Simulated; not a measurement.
# TeAs2: a relaxation

Aim: relax the cell and atoms of TeAs2.

Program: an electronic-structure code. Level of theory: DFT r2SCAN, scalar-relativistic, plane waves, PAW. These are calculated values, not measurements.

1 further run of the same task is left out (set aside as unsound or not needed).

## 1. Starting point

It takes space group I4_1/amd (No. 141, tetragonal). The conventional cell has a = 7.113 Å, b = 7.113 Å, c = 5.881 Å, α = 90.00°, β = 90.00°, γ = 90.00°. Te (site symmetry -4m2) is surrounded by 4 As at 2.83 Å. As (site symmetry 2/m) is surrounded by 2 Te at 2.83 Å and 4 As at 2.91 Å.

Structure file:

```
Te As
1.0
    -3.55645    3.55645    2.94052
     3.55645   -3.55645    2.94052
     3.55645    3.55645   -2.94052
Te As
2 4
Direct
  0.75000 0.25000 0.50000
  0.00000 0.00000 0.00000
  0.37500 0.62500 0.25000
  0.37500 0.12500 0.75000
  0.37500 0.62500 0.75000
  0.87500 0.62500 0.25000
```

Source of the structure: the Materials Project (structure only).

## 2. A first look at the start

The input, input.yaml:

```yaml
crystal:
  lattice:
    - [-3.556454, 3.556454, 2.940516]
    - [3.556454, -3.556454, 2.940516]
    - [3.556454, 3.556454, -2.940516]
  atoms:
    - { symbol: Te, position: [0.75, 0.25, 0.5] }
    - { symbol: Te, position: [0.0, 0.0, 0.0] }
    - { symbol: As, position: [0.375, 0.625, 0.25] }
    - { symbol: As, position: [0.375, 0.125, 0.75] }
    - { symbol: As, position: [0.375, 0.625, 0.75] }
    - { symbol: As, position: [0.875, 0.625, 0.25] }
basis:
  ecutwfc: 500
kpoints:
  mp_grid: { grid: [4, 4, 4] }
hamiltonian:
  xc: r2scan
scf:
  occupations: { method: gaussian, width: 0.1 }
output:
  forces: true
  stress: true
  eigenvalues: true
```

Command:

```console
dft run input.yaml --threads 1 --pin off --max-ram 2560MiB --backend cpu --events-out ev --progress --plain --runs-dir out
```

The log of the run, cut to the lines that bear on the results:

```text
Warning: RAYON_NUM_THREADS=1 ignored (pool sized by the plan → 1); use --threads N
[...]
Pseudopotentials: kind: paw
Pseudopotential: Te, paw, valence charge 16, recommended cutoff 500 eV (meta_gga), Te.paw
Pseudopotential: As, paw, valence charge 15, recommended cutoff 500 eV (meta_gga), As.paw
Functional definition: r2SCAN
[...]
Crystal: 6 atoms, lattice volume = 148.771 Å³
Basis set: ecut = 500 eV, 3767 PW (Γ), exchange–correlation on 180×180×180 points (64 copies of the dense FFT grid, shifted against one another)
Bands: 56, of which v1, the nominal top of the filled ones, is band 46 counted from 1 (45 counted from 0)
Symmetry: 16 space group operations
[...]
SCF converged after 8 iterations
Free energy (F): -33446.209798 eV
[...]
E sigma→0 (E₀):  -33446.198571 eV
Entropy (-TS):   -0.022454 eV (-3.742 meV/atom)
Fermi energy:    9.835416 eV
[...]
--- Forces (eV/Å), atoms counted from 1 ---
  atom   1  Te    -0.00000000    -0.00000000    -0.00000000
  atom   2  Te     0.00000000    -0.00000000     0.00000000
  atom   3  As    -0.00000000    -0.00000000     0.00000000
  atom   4  As    -0.00000000    -0.00000000    -0.00000000
  atom   5  As    -0.00000000     0.00000000     0.00000000
  atom   6  As    -0.00000000     0.00000000     0.00000000
[...]
--- Stress (GPa, compression-positive) ---
       -1.667473      -0.000000      -0.000000
       -0.000000      -1.667473       0.000000
       -0.000000      -0.000000      -4.336174
  P = ⅓ Tr σ = -2.5570 GPa (-25.570 kbar)
--- Band table (eV; the first three rows and the last of 13) ---
[...]
```

It took 26 s on 1 thread of AMD EPYC (Zen 3), shared host; peak memory 0.86 GiB.

The probe gives pressure -2.6 GPa, largest force 0.00 eV/Å, gap on this mesh none (metal). By this gap the next run takes a mesh of 8×8×8.

(Continued in part 2 of 3.)
